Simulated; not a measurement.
# FePt3: how settings move the results, part 2 of 4

Aim, for FePt3: sweep the smearing width on a coarse mesh, then see how the ratio of density to wavefunction cutoff moves the results.

DFT PBE, scalar-relativistic, plane waves, PAW.

## Step 5: Smearing width on a coarse mesh set to Gaussian 0.2 eV

Contents of input.yaml:

```yaml
crystal:
  lattice:
    - [3.864, 0.0, 0.0]
    - [0.0, 3.864, 0.0]
    - [0.0, 0.0, 3.864]
  atoms:
    - { symbol: Fe, position: [0.0, 0.0, 0.0], spin: 3.6 }
    - { symbol: Pt, position: [0.0, 0.5, 0.5], spin: 0.42 }
    - { symbol: Pt, position: [0.5, 0.0, 0.5], spin: 0.42 }
    - { symbol: Pt, position: [0.5, 0.5, 0.0], spin: 0.42 }
basis:
  ecutwfc: 420
kpoints:
  mp_grid: { grid: [6, 6, 6] }
hamiltonian:
  xc: pbe
scf:
  occupations: { method: gaussian, width: 0.2 }
output:
  forces: true
  stress: true
  eigenvalues: true
  populations: true
magnetization:
  spin_polarized: true
```

The run is started by

```bash
$ dft run input.yaml --threads 1 --pin off --max-ram 2560MiB --backend cpu --events-out ev --progress --plain --runs-dir out
```

Output:

```text
Warning: RAYON_NUM_THREADS=1 ignored (pool sized by the plan → 1); use --threads N
Engine: dft, x86_64-unknown-linux-gnu
Pseudopotentials: kind: paw
Pseudopotential: Fe, paw, valence charge 16, recommended cutoff 420 eV (normal), Fe.paw
Pseudopotential: Pt, paw, valence charge 18, recommended cutoff 420 eV (normal), Pt.paw
Functional definition: PBE
  parameter kappa = 0.804
  parameter beta = 0.06672455060314922
  exchange = pbe_x(kappa = kappa, mu = beta*pi^2/3)
  correlation = pbe_c(beta = beta)
Crystal: 4 atoms, lattice volume = 57.691 Å³
Basis set: ecut = 420 eV, 1141 PW (Γ), exchange–correlation on 54×54×54 points (8 copies of the dense FFT grid, shifted against one another)
Bands: 45, of which v1, the nominal top of the filled ones, is band 35 counted from 1 (34 counted from 0)
Symmetry: 48 space group operations
Space group: Pm-3m (ITA 221), of the structure as read, at distance tolerance 3.9e-5 Å
Magnetic group: BNS 221.92 (UNI 1594), of the structure as read, at distance tolerance 3.9e-5 Å
k-points: 20 of 216
Non-local potential: Fe, projectors of the file, l = 0: 3, l = 1: 2, l = 2: 3, l = 3: 1
Non-local potential: Pt, projectors of the file, l = 0: 3, l = 1: 2, l = 2: 2, l = 3: 1
PAW form: soft (Blöchl's): semilocal exchange-correlation on the pseudo side does not see the compensation charge
PAW one-centre angular grid: Fe, 590 points (default); XC on 64 Gauss nodes
PAW one-centre angular grid: Pt, 590 points (default); XC on 64 Gauss nodes
Initial density: superposition of atomic densities (chi_scale 0.1, normalization cell)
Starting moments: Σ|m| = 4.86 μB on 4 of 4 sites
Initial wavefunctions: pseudopotential atomic-orbital guess
Functional: x = pbe(κ = 0.804, μ = 0.2195149727645171), c = pbe(β = 0.06672455060314922)
SCF iter   1: F=—  HF=-42050.563012 eV  |F-HF|=—  |Δ(HF+E_count)|=         —  Δρ=4.58e-2 (↑3.69e-2 ↓4.58e-2)  dr2=3.94e0  dr2_m=4.49e-2  M=4.428 μB ∫|m|=4.462 μB  β_m=0.30  ethr=3.10e-3  ⟨swp⟩=5.7  Hψ=5862  notcnv=0  defer=3
Mixer restart at iter 1: flushing history
preconditioner: auto → Kerker (q_TF=auto, 2.818 Å⁻¹)  [metal: Δε(μ)=0.012 eV  Ē_g=9.481 eV  σ=0.200 eV  W_gap=0.04  n_scr=26 (ndim 8)  ℏωp=30.1 eV  f_vac=0.000  D(μ)=4.83/eV (n_scr^D=56)]
spin=Collinear: Kerker preconditioning applied to the charge; magnetization (m = ρ↑ − ρ↓) channel mixes plain (no charge-response kernel on spin).
SCF iter   2: F=—  HF=-42050.329730 eV  |F-HF|=—  |Δ(HF+E_count)|=   2.33e-1  Δρ=3.32e-2 (↑2.62e-2 ↓3.32e-2)  dr2=2.18e0  dr2_m=1.99e-2  M=4.384 μB ∫|m|=4.437 μB  β_m=0.65  ethr=3.10e-3  ⟨swp⟩=2.0  Hψ=2376  notcnv=0  defer=93
SCF iter   3: F=—  HF=-42050.285146 eV  |F-HF|=—  |Δ(HF+E_count)|=   4.46e-2  Δρ=9.47e-3 (↑9.47e-3 ↓7.27e-3)  dr2=7.23e-2  dr2_m=3.21e-3  M=4.362 μB ∫|m|=4.491 μB  β_m=0.66  ethr=3.10e-3  ⟨swp⟩=2.3  Hψ=2866  notcnv=0  defer=99
SCF iter   4: F=—  HF=-42050.272769 eV  |F-HF|=—  |Δ(HF+E_count)|=   1.24e-2  Δρ=4.59e-3 (↑4.59e-3 ↓4.02e-3)  dr2=4.89e-2  dr2_m=7.11e-4  M=4.345 μB ∫|m|=4.484 μB  β_m=0.65  ethr=1.03e-4  ⟨swp⟩=2.0  Hψ=3678  notcnv=0  defer=97
SCF iter   5: F=—  HF=-42050.265326 eV  |F-HF|=—  |Δ(HF+E_count)|=   7.44e-3  Δρ=5.30e-3 (↑1.39e-3 ↓5.30e-3)  dr2=1.03e-2  dr2_m=4.80e-3  M=4.418 μB ∫|m|=4.562 μB  β_m=0.82  ethr=6.99e-5  ⟨swp⟩=2.1  Hψ=2240  notcnv=0  defer=97
SCF iter   6: F=—  HF=-42050.271753 eV  |F-HF|=—  |Δ(HF+E_count)|=   6.43e-3  Δρ=2.36e-3 (↑8.18e-4 ↓2.36e-3)  dr2=4.88e-3  dr2_m=5.29e-4  M=4.438 μB ∫|m|=4.584 μB  β_m=0.91  ethr=1.47e-5  ⟨swp⟩=1.6  Hψ=2141  notcnv=0  defer=97
SCF iter   7: F=—  HF=-42050.272049 eV  |F-HF|=—  |Δ(HF+E_count)|=   2.97e-4  Δρ=5.87e-4 (↑1.35e-4 ↓5.87e-4)  dr2=1.93e-4  dr2_m=4.34e-5  M=4.429 μB ∫|m|=4.576 μB  β_m=0.96  ethr=6.97e-6  ⟨swp⟩=2.2  Hψ=2711  notcnv=0  defer=97
SCF iter   8: F=—  HF=-42050.272098 eV  |F-HF|=—  |Δ(HF+E_count)|=   4.92e-5  Δρ=1.28e-4 (↑4.80e-5 ↓1.28e-4)  dr2=6.41e-6  dr2_m=1.96e-6  M=4.430 μB ∫|m|=4.578 μB  β_m=0.98  ethr=2.75e-7  ⟨swp⟩=1.8  Hψ=2171  notcnv=0  defer=97
SCF iter   9: F=—  HF=-42050.272102 eV  |F-HF|=—  |Δ(HF+E_count)|=   4.01e-6  Δρ=6.29e-5 (↑2.11e-5 ↓6.29e-5)  dr2=3.95e-6  dr2_m=2.97e-7  M=4.431 μB ∫|m|=4.578 μB  β_m=0.99  ethr=9.16e-9  ⟨swp⟩=2.0  Hψ=3074  notcnv=0  defer=97
SCF iter  10: F=—  HF=-42050.272102 eV  |F-HF|=—  |Δ(HF+E_count)|=   6.26e-8  Δρ=1.46e-5 (↑6.54e-6 ↓1.46e-5)  dr2=1.63e-7  dr2_m=1.90e-8  M=4.430 μB ∫|m|=4.578 μB  β_m=0.99  ethr=5.64e-9  ⟨swp⟩=1.7  Hψ=1951  notcnv=0  defer=97
SCF iter  11: F=—  HF=-42050.272102 eV  |F-HF|=—  |Δ(HF+E_count)|=   1.85e-8  Δρ=2.95e-6 (↑1.66e-6 ↓2.95e-6)  dr2=3.17e-9  dr2_m=1.55e-9  M=4.430 μB ∫|m|=4.578 μB  β_m=1.00  ethr=2.33e-10  ⟨swp⟩=2.0  Hψ=2348  notcnv=0  defer=97
SCF iter  12: F=-42050.272102 eV  HF=-42050.272102 eV  |F-HF|=6.62e-10  |Δ(HF+E_count)|=   2.07e-9  Δρ=9.12e-7 (↑3.08e-7 ↓9.12e-7)  dr2=8.38e-10  dr2_m=9.53e-11  M=4.430 μB ∫|m|=4.578 μB  ethr=4.53e-12  ⟨swp⟩=6.5  Hψ=6502  notcnv=0
SCF 1 converged in 12 iterations: F = -42050.272102 eV  dr2 = 8.38e-10
SCF converged after 12 iterations
Magnetization: 4.4302 μB (37.2151 up, 32.7849 down)
Absolute magnetization: 4.5783 μB (∫|ρ↑−ρ↓|, with the PAW one-centre terms)
Spin contamination: 0.1042 ħ² per cell (⟨S²⟩ above its minimum at these occupations)
Per-site moments (μB) at R_I (Å): [(3.275774604744537, 1.127057498533238), (0.39762781968588573, 1.127057498533238), (0.39762781968588573, 1.127057498533238), (0.39762781968588584, 1.127057498533238)]
Free energy (F): -42050.272102 eV
Harris-Foulkes:  -42050.272102 eV  (|F-HF|=6.62e-10)
Internal energy: -42050.182280 eV  (E = F + TS)
E sigma→0 (E₀):  -42050.227191 eV
Entropy (-TS):   -0.089823 eV (-22.456 meV/atom)
Fermi energy:    22.281239 eV
--- Per-component energies (eV) ---
  E_band       = -622.863295
  E_kinetic    = 2260.412584
  E_local      = -6564.692928  (includes V_loc(G=0)·N_el)
  E_nonlocal   = 822.285650
  E_hartree    = 2543.969427
  E_xc         = -903.808323
  E_vxc        = -1061.101670  (∫ρ·V_xc dr)
  E_paw        = -29730.557731  (= ΣΔE_a)
  E_vpaw       = -1167.706890  (= ΣTr[D̂ρ^β])
  E_aug_tail   = 0.001453  (compensation charges beyond the density's cutoff)
  E_ewald      = -10477.792411
  E_smearing   = -0.089823  (= −TS)
  E_closure    = -0.000000  (closes the sum)
  Σ components = -42050.272102   (vs F -42050.272102, Δ=0.00e0)
--- Forces (eV/Å), atoms counted from 1 ---
  atom   1  Fe    -0.00000000     0.00000000     0.00000000
  atom   2  Pt     0.00000000    -0.00000000    -0.00000000
  atom   3  Pt     0.00000000    -0.00000000    -0.00000000
  atom   4  Pt     0.00000000    -0.00000000     0.00000000
  max |Σ_I F_I| component: 2.20e-28 eV/Å
--- Stress (GPa, compression-positive) ---
        9.453610      -0.000000       0.000000
       -0.000000       9.453610       0.000000
        0.000000       0.000000       9.453610
  P = ⅓ Tr σ = 9.4536 GPa (94.536 kbar)
--- Band table (eV; the first three rows and the last of 40) ---
  k-point 0 ↑: bands = ["-76.4736", "-76.4323", "-76.4323", "-67.3349", "-33.3694", "-33.3694", "-33.3694", "-30.9053", "-30.9053", "-30.9053", "-30.6600", "-30.6600", "-30.6600", "-30.5343", "-30.5343", "-30.5343", "12.0832", "14.8295", "15.4645", "15.4645", "15.6817", "15.6817", "15.6817", "18.3804", "18.3804", "18.3804", "19.8313", "19.8313", "21.2559", "21.2559", "21.2559", "21.4167", "21.4167", "22.2227", "22.7138", "22.7138", "22.7138", "23.8180", "23.8180", "23.8180", "30.6931", "30.6931", "31.9415", "33.0812", "33.0812"]
  k-point 1 ↑: bands = ["-76.4712", "-76.4347", "-76.4323", "-67.3349", "-33.3689", "-33.3689", "-33.3688", "-30.8921", "-30.8921", "-30.8825", "-30.6640", "-30.6640", "-30.6610", "-30.5612", "-30.5445", "-30.5445", "12.4491", "15.0645", "15.5735", "15.7417", "15.8161", "15.8984", "15.8984", "18.1873", "18.5324", "18.5324", "19.6575", "19.8799", "20.4716", "20.4716", "21.0309", "21.2390", "21.3292", "21.7320", "21.7320", "21.9029", "22.3451", "22.7148", "25.4142", "25.4142", "30.4880", "30.5284", "33.1199", "33.1199", "33.2315"]
  k-point 2 ↑: bands = ["-76.4649", "-76.4410", "-76.4322", "-67.3350", "-33.3680", "-33.3680", "-33.3676", "-30.8613", "-30.8613", "-30.8188", "-30.6762", "-30.6762", "-30.6630", "-30.6330", "-30.5652", "-30.5652", "13.4541", "15.5109", "15.8311", "16.1763", "16.4353", "16.5330", "16.5330", "17.7094", "18.9790", "18.9790", "18.9835", "18.9835", "19.2395", "19.9410", "19.9953", "20.3065", "20.7186", "20.7186", "20.8206", "21.2098", "21.4115", "22.7166", "27.6651", "27.6651", "29.6872", "30.1833", "31.9629", "31.9629", "32.7795"]
  k-point 19 ↓: bands = ["-76.2073", "-76.2073", "-76.2073", "-63.5980", "-30.7617", "-30.5794", "-30.5794", "-30.5794", "-30.2832", "-30.2832", "-30.2387", "-30.2387", "-30.2387", "-29.6926", "-29.6926", "-29.6926", "15.3237", "15.3473", "15.3473", "15.3473", "18.3525", "18.3525", "18.3525", "19.2476", "19.2476", "19.2476", "20.0062", "20.0062", "21.5648", "21.5648", "21.5648", "21.7658", "22.5642", "22.5642", "22.5642", "23.1397", "23.1397", "23.1397", "23.3656", "23.3656", "28.0382", "28.0382", "28.0382", "29.8777", "37.0197"]
--- Löwdin populations: 4 sites ---
  site symbol       q [e]    m [muB]
     0     Fe     15.4311     3.2353
     1     Pt     17.9561     0.4227
     2     Pt     17.9561     0.4227
     3     Pt     17.9561     0.4227
  spilling = 0.010011 (of n_electrons = 70.000000)
```

Run time: 3.2 s. Hardware: 1 thread of AMD EPYC 9R45 (Zen 5), shared host; peak memory 0.46 GiB.

Result: -10512.5568 eV/atom at zero smearing, pressure 9.45 GPa and no gap on the mesh. Site moments in spheres: Fe +3.28, Pt +0.40 (×3) μB; cell moment 4.43 μB.

## Step 6: Smearing width on a coarse mesh set to Gaussian 0.4 eV

input.yaml: that of step 5 with these lines changed.

```diff
@@ -17,3 +17,3 @@
 scf:
-  occupations: { method: gaussian, width: 0.2 }
+  occupations: { method: gaussian, width: 0.4 }
 output:
```

The run is started by

```bash
$ dft run input.yaml --threads 1 --pin off --max-ram 2560MiB --backend cpu --events-out ev --progress --plain --runs-dir out
```

Output:

```text
Warning: RAYON_NUM_THREADS=1 ignored (pool sized by the plan → 1); use --threads N
[... 9 set-up lines as earlier in the session ...]
Crystal: 4 atoms, lattice volume = 57.691 Å³
Basis set: ecut = 420 eV, 1141 PW (Γ), exchange–correlation on 54×54×54 points (8 copies of the dense FFT grid, shifted against one another)
Bands: 45, of which v1, the nominal top of the filled ones, is band 35 counted from 1 (34 counted from 0)
[... 2 set-up lines as earlier in the session ...]
Magnetic group: BNS 221.92 (UNI 1594), of the structure as read, at distance tolerance 3.9e-5 Å
k-points: 20 of 216
[... 6 set-up lines as earlier in the session ...]
Starting moments: Σ|m| = 4.86 μB on 4 of 4 sites
[... 2 set-up lines as earlier in the session ...]
SCF iter   1: F=—  HF=-42050.646335 eV  |F-HF|=—  |Δ(HF+E_count)|=         —  Δρ=4.29e-2 (↑3.96e-2 ↓4.29e-2)  dr2=4.03e0  dr2_m=2.90e-2  M=4.162 μB ∫|m|=4.206 μB  β_m=0.30  ethr=3.10e-3  ⟨swp⟩=4.7  Hψ=5608  notcnv=0
Mixer restart at iter 1: flushing history
preconditioner: auto → Kerker (q_TF=auto, 2.818 Å⁻¹)  [metal: Δε(μ)=0.006 eV  Ē_g=9.471 eV  σ=0.400 eV  W_gap=0.01  n_scr=26 (ndim 8)  ℏωp=30.1 eV  f_vac=0.000  D(μ)=4.26/eV (n_scr^D=56)]
spin=Collinear: Kerker preconditioning applied to the charge; magnetization (m = ρ↑ − ρ↓) channel mixes plain (no charge-response kernel on spin).
SCF iter   2: F=—  HF=-42050.451266 eV  |F-HF|=—  |Δ(HF+E_count)|=   1.95e-1  Δρ=3.17e-2 (↑2.82e-2 ↓3.17e-2)  dr2=2.25e0  dr2_m=1.78e-2  M=4.108 μB ∫|m|=4.175 μB  β_m=0.65  ethr=3.10e-3  ⟨swp⟩=1.0  Hψ=2120  notcnv=0
SCF iter   3: F=—  HF=-42050.415451 eV  |F-HF|=—  |Δ(HF+E_count)|=   3.58e-2  Δρ=9.30e-3 (↑9.30e-3 ↓7.18e-3)  dr2=7.51e-2  dr2_m=1.89e-3  M=4.060 μB ∫|m|=4.206 μB  β_m=0.68  ethr=3.10e-3  ⟨swp⟩=2.0  Hψ=2873  notcnv=0  defer=77
SCF iter   4: F=—  HF=-42050.406453 eV  |F-HF|=—  |Δ(HF+E_count)|=   9.00e-3  Δρ=5.04e-3 (↑5.04e-3 ↓3.44e-3)  dr2=4.85e-2  dr2_m=8.88e-4  M=4.051 μB ∫|m|=4.206 μB  β_m=0.64  ethr=1.07e-4  ⟨swp⟩=2.0  Hψ=3612  notcnv=0  defer=73
SCF iter   5: F=—  HF=-42050.399281 eV  |F-HF|=—  |Δ(HF+E_count)|=   7.17e-3  Δρ=3.90e-3 (↑1.76e-3 ↓3.90e-3)  dr2=3.95e-3  dr2_m=3.43e-3  M=4.110 μB ∫|m|=4.268 μB  β_m=0.82  ethr=6.93e-5  ⟨swp⟩=1.9  Hψ=1999  notcnv=1  defer=73
SCF iter   6: F=—  HF=-42050.404622 eV  |F-HF|=—  |Δ(HF+E_count)|=   5.34e-3  Δρ=1.09e-3 (↑7.37e-4 ↓1.09e-3)  dr2=9.05e-4  dr2_m=1.20e-4  M=4.126 μB ∫|m|=4.287 μB  β_m=0.83  ethr=5.64e-6  ⟨swp⟩=2.1  Hψ=2584  notcnv=0  defer=73
SCF iter   7: F=—  HF=-42050.405034 eV  |F-HF|=—  |Δ(HF+E_count)|=   4.12e-4  Δρ=3.99e-4 (↑2.30e-4 ↓3.99e-4)  dr2=2.12e-4  dr2_m=1.10e-5  M=4.127 μB ∫|m|=4.289 μB  β_m=0.92  ethr=1.29e-6  ⟨swp⟩=2.0  Hψ=3107  notcnv=0  defer=73
SCF iter   8: F=—  HF=-42050.405044 eV  |F-HF|=—  |Δ(HF+E_count)|=   9.50e-6  Δρ=1.11e-4 (↑8.31e-5 ↓1.11e-4)  dr2=1.05e-5  dr2_m=1.23e-6  M=4.131 μB ∫|m|=4.293 μB  β_m=0.96  ethr=3.02e-7  ⟨swp⟩=1.5  Hψ=2122  notcnv=0  defer=73
SCF iter   9: F=—  HF=-42050.405049 eV  |F-HF|=—  |Δ(HF+E_count)|=   5.22e-6  Δρ=3.47e-5 (↑2.28e-5 ↓3.47e-5)  dr2=1.11e-6  dr2_m=9.31e-8  M=4.131 μB ∫|m|=4.293 μB  β_m=0.98  ethr=1.51e-8  ⟨swp⟩=2.2  Hψ=2875  notcnv=0  defer=73
SCF iter  10: F=—  HF=-42050.405049 eV  |F-HF|=—  |Δ(HF+E_count)|=   1.53e-7  Δρ=1.46e-5 (↑2.99e-6 ↓1.46e-5)  dr2=2.13e-7  dr2_m=2.49e-8  M=4.131 μB ∫|m|=4.293 μB  β_m=0.99  ethr=1.58e-9  ⟨swp⟩=2.1  Hψ=3233  notcnv=0  defer=73
SCF iter  11: F=—  HF=-42050.405049 eV  |F-HF|=—  |Δ(HF+E_count)|=   1.33e-8  Δρ=3.66e-6 (↑1.28e-6 ↓3.66e-6)  dr2=1.48e-8  dr2_m=8.57e-10  M=4.131 μB ∫|m|=4.293 μB  β_m=0.98  ethr=3.04e-10  ⟨swp⟩=1.0  Hψ=1801  notcnv=0  defer=73
SCF iter  12: F=-42050.405049 eV  HF=-42050.405049 eV  |F-HF|=3.60e-9  |Δ(HF+E_count)|=   1.24e-9  Δρ=2.03e-6 (↑4.14e-7 ↓2.03e-6)  dr2=3.90e-9  dr2_m=4.37e-10  M=4.132 μB ∫|m|=4.293 μB  ethr=2.12e-11  ⟨swp⟩=7.6  Hψ=6106  notcnv=0
SCF 1 converged in 12 iterations: F = -42050.405049 eV  dr2 = 3.90e-9
SCF converged after 12 iterations
Magnetization: 4.1315 μB (37.0658 up, 32.9342 down)
Absolute magnetization: 4.2940 μB (∫|ρ↑−ρ↓|, with the PAW one-centre terms)
Spin contamination: 0.1743 ħ² per cell (⟨S²⟩ above its minimum at these occupations)
Per-site moments (μB) at R_I (Å): [(3.207108857793612, 1.127057498533238), (0.32349144689591286, 1.127057498533238), (0.3234914468959122, 1.127057498533238), (0.32349144689591214, 1.127057498533238)]
Free energy (F): -42050.405049 eV
Harris-Foulkes:  -42050.405049 eV  (|F-HF|=3.60e-9)
Internal energy: -42050.061706 eV  (E = F + TS)
E sigma→0 (E₀):  -42050.233377 eV
Entropy (-TS):   -0.343343 eV (-85.836 meV/atom)
Fermi energy:    22.267603 eV
--- Per-component energies (eV) ---
  E_band       = -622.213992
  E_kinetic    = 2260.595296
  E_local      = -6565.409143  (includes V_loc(G=0)·N_el)
  E_nonlocal   = 822.306959
  E_hartree    = 2544.552472
  E_xc         = -903.750621
  E_vxc        = -1061.027213  (∫ρ·V_xc dr)
  E_paw        = -29730.565710  (= ΣΔE_a)
  E_vpaw       = -1167.787660  (= ΣTr[D̂ρ^β])
  E_aug_tail   = 0.001453  (compensation charges beyond the density's cutoff)
  E_ewald      = -10477.792411
  E_smearing   = -0.343343  (= −TS)
  E_closure    = 0.000000  (closes the sum)
  Σ components = -42050.405049   (vs F -42050.405049, Δ=0.00e0)
--- Forces (eV/Å), atoms counted from 1 ---
  atom   1  Fe     0.00000000     0.00000000     0.00000000
  atom   2  Pt     0.00000000     0.00000000    -0.00000000
  atom   3  Pt     0.00000000    -0.00000000    -0.00000000
  atom   4  Pt     0.00000000    -0.00000000    -0.00000000
  max |Σ_I F_I| component: 8.13e-29 eV/Å
--- Stress (GPa, compression-positive) ---
        9.233560       0.000000       0.000000
       -0.000000       9.233560       0.000000
        0.000000       0.000000       9.233560
  P = ⅓ Tr σ = 9.2336 GPa (92.336 kbar)
--- Band table (eV; the first three rows and the last of 40) ---
  k-point 0 ↑: bands = ["-76.4771", "-76.4357", "-76.4357", "-67.1826", "-33.2213", "-33.2213", "-33.2213", "-30.9028", "-30.9028", "-30.9028", "-30.6584", "-30.6584", "-30.6584", "-30.5321", "-30.5321", "-30.5321", "12.0870", "14.8301", "15.4963", "15.4963", "15.6988", "15.6988", "15.6988", "18.4300", "18.4300", "18.4300", "19.9338", "19.9338", "21.3179", "21.3179", "21.3179", "21.4401", "21.4401", "22.2302", "22.7250", "22.7250", "22.7250", "23.8246", "23.8246", "23.8246", "30.7063", "30.7063", "31.9743", "33.0927", "33.0927"]
  k-point 1 ↑: bands = ["-76.4746", "-76.4381", "-76.4357", "-67.1826", "-33.2208", "-33.2208", "-33.2206", "-30.8897", "-30.8897", "-30.8801", "-30.6624", "-30.6624", "-30.6594", "-30.5589", "-30.5423", "-30.5423", "12.4529", "15.0653", "15.6029", "15.7759", "15.8327", "15.9157", "15.9157", "18.2353", "18.5818", "18.5818", "19.7592", "19.9847", "20.5191", "20.5191", "21.0575", "21.3028", "21.3465", "21.7512", "21.7512", "21.9108", "22.3506", "22.7260", "25.4268", "25.4268", "30.5128", "30.5385", "33.1309", "33.1309", "33.2571"]
  k-point 2 ↑: bands = ["-76.4683", "-76.4444", "-76.4357", "-67.1826", "-33.2197", "-33.2197", "-33.2192", "-30.8590", "-30.8590", "-30.8165", "-30.6746", "-30.6746", "-30.6614", "-30.6308", "-30.5630", "-30.5630", "13.4575", "15.5215", "15.8434", "16.1903", "16.4787", "16.5502", "16.5502", "17.7566", "18.9875", "18.9875", "19.0598", "19.0598", "19.3362", "19.9698", "20.0995", "20.3203", "20.7467", "20.7467", "20.8256", "21.2769", "21.4212", "22.7278", "27.6794", "27.6794", "29.7174", "30.1880", "31.9754", "31.9754", "32.8002"]
  k-point 19 ↓: bands = ["-76.2525", "-76.2525", "-76.2525", "-63.5354", "-30.8141", "-30.6242", "-30.6242", "-30.6242", "-30.3359", "-30.3359", "-30.2860", "-30.2860", "-30.2860", "-29.6339", "-29.6339", "-29.6339", "15.3095", "15.3158", "15.3158", "15.3158", "18.3072", "18.3072", "18.3072", "19.2270", "19.2270", "19.2270", "19.9834", "19.9834", "21.5679", "21.5679", "21.5679", "21.7401", "22.5110", "22.5110", "22.5110", "23.1754", "23.1754", "23.1754", "23.3727", "23.3727", "28.0140", "28.0140", "28.0140", "29.8808", "37.0063"]
--- Löwdin populations: 4 sites ---
  site symbol       q [e]    m [muB]
     0     Fe     15.4496     3.1711
     1     Pt     17.9503     0.3445
     2     Pt     17.9503     0.3445
     3     Pt     17.9503     0.3445
  spilling = 0.009991 (of n_electrons = 70.000000)
```

It took 3.2 s on 1 thread of AMD EPYC 9R45 (Zen 5), shared host; peak memory 0.46 GiB.

This run gives -10512.5583 eV/atom at zero smearing, pressure 9.23 GPa and no gap on the mesh. Site moments in spheres: Fe +3.21, Pt +0.32 (×3) μB; cell moment 4.13 μB.

## Step 7: The sweep of the smearing width on a coarse mesh side by side

Energies are per atom, extrapolated to zero smearing, and count from the base run (12×12×12 mesh through Γ, Gaussian smearing of 0.1 eV). Pressure is positive in compression.

```csv
"rule, width (eV)",ΔE (meV/atom),"ΔF, free energy (meV/atom)",pressure (GPa),cell moment (μB),SCF cycles,CPU time
Gaussian 0.01,5.60,8.03,9.75,4.56,11,3.4 s
Gaussian 0.05,5.62,7.47,9.75,4.58,11,3.2 s
Gaussian 0.1,5.62,5.63,9.67,4.56,12,3.2 s
Gaussian 0.2,6.34,-2.42,9.45,4.43,12,3.2 s
Gaussian 0.4,4.79,-35.7,9.23,4.13,12,3.2 s
```

The times were taken beside other jobs on the same host; read them as orders of magnitude.

[end of part 2 of 4]
